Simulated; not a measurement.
Program: an electronic-structure code.

input.yaml

```yaml
crystal:
  lattice:
    - [0.0, 4.17, 4.17]
    - [4.17, 0.0, 4.17]
    - [4.17, 4.17, 0.0]
  atoms:
    - { symbol: Ni, position: [0.14377358, -0.14933579, 0.01156495], spin: 0.8 }
    - { symbol: O, position: [0.10909774, 0.30688617, 0.27853107] }
    - { symbol: Ni, position: [-0.05179786, 0.03653054, 0.50834102], spin: 0.8 }
    - { symbol: O, position: [0.20427337, 0.34470947, 0.69141566] }
    - { symbol: Ni, position: [-0.04791997, 0.53369567, -0.0004085], spin: 0.8 }
    - { symbol: O, position: [0.21985922, 0.84335112, 0.2722037] }
    - { symbol: Ni, position: [-0.04778591, 0.53431879, 0.50017306], spin: 0.8 }
    - { symbol: O, position: [0.2050902, 0.84993266, 0.68276172] }
    - { symbol: Ni, position: [0.44351172, 0.0429491, 0.01555974], spin: 0.8 }
    - { symbol: O, position: [0.6905224, 0.22428444, 0.33648748] }
    - { symbol: Ni, position: [0.44753915, 0.03633735, 0.5168694], spin: 0.8 }
    - { symbol: O, position: [0.67661579, 0.23292684, 0.74550818] }
    - { symbol: Ni, position: [0.7502294, 0.22801343, 0.00910015], spin: 0.8 }
    - { symbol: O, position: [0.70161199, 0.7267089, 0.30770513] }
    - { symbol: Ni, position: [0.45143182, 0.53819405, 0.5048673], spin: 0.8 }
    - { symbol: O, position: [0.79091192, 0.76450107, 0.72183172] }
    - { symbol: F, position: [0.44452533, 0.53702361, 0.01644411], spin: 1.0 }
magnetization:
  spin_polarized: true
basis:
  ecutwfc: 420.0
kpoints:
  mp_grid: { grid: [3, 3, 3] }
hamiltonian:
  xc: lda
  pseudopotentials: { kind: paw, paw: { folder: soft_1 } }
scf:
  occupations: { method: gaussian, width: 0.02 }
  lower_state_search: "off"
  max_iter: 60
neb:
  images: 3
  f_tol: 0.05
  initial_path: idpp
  max_iterations: 6
  final_atoms:
    - { symbol: Ni, position: [0.14846224, 0.00138586, -0.15122504] }
    - { symbol: O, position: [0.23842979, 0.27718781, 0.20869315] }
    - { symbol: Ni, position: [-0.03705359, -0.0114436, 0.55083807] }
    - { symbol: O, position: [0.15264215, 0.3279737, 0.78460018] }
    - { symbol: Ni, position: [-0.03608801, 0.4912968, 0.05352979] }
    - { symbol: O, position: [0.27001281, 0.72549806, 0.28672613] }
    - { symbol: Ni, position: [-0.03889371, 0.50012809, 0.55111221] }
    - { symbol: O, position: [0.15478891, 0.73221658, 0.78381545] }
    - { symbol: Ni, position: [0.46506347, -0.00797768, 0.05107238] }
    - { symbol: O, position: [0.76869766, 0.25319895, 0.32192873] }
    - { symbol: Ni, position: [0.77324163, -0.00759726, 0.24619992] }
    - { symbol: O, position: [0.66010721, 0.26124552, 0.80710494] }
    - { symbol: Ni, position: [0.46432521, 0.49186988, 0.05050009] }
    - { symbol: O, position: [0.77067957, 0.66092416, 0.31791206] }
    - { symbol: Ni, position: [0.46178705, 0.49334848, 0.55139973] }
    - { symbol: O, position: [0.6922512, 0.70543206, 0.8943212] }
    - { symbol: F, position: [0.46645334, 0.98430739, -0.44018865] }
  order_check: false
```

Run as:

```bash
$ dft run input.yaml --threads 4 --pin off --max-ram 10240MiB --backend cpu --events-out ev --progress --plain --runs-dir out
```

**Question.** What happens?

**Answer.** The run ended unconverged.

```
[...]
Error: did not converge after 60 iterations: dr2 = 2.05e-5 (threshold 1.00e-7), under the density mixer `msr1`, which `scf.mixing.algorithm: auto` chose by the deck's other keys (type `scf.mixing.algorithm: msr1` to keep it); raise `scf.max_iter`, which need not help a stalled SCF, or adjust the mixing (`scf.mixing`) or, under a smearing, its width (`scf.occupations.width`, in either direction: another width is another result) — the other mixer that `auto` picks from is left to try …
```

Cost: 3 timed runs behind this (inputs of 17 atoms; all unconverged or failed) lasted 80 s to 17 min of wall time each, on 4 threads of Arm Neoverse V2. The hosts were shared, and the program was a development build.
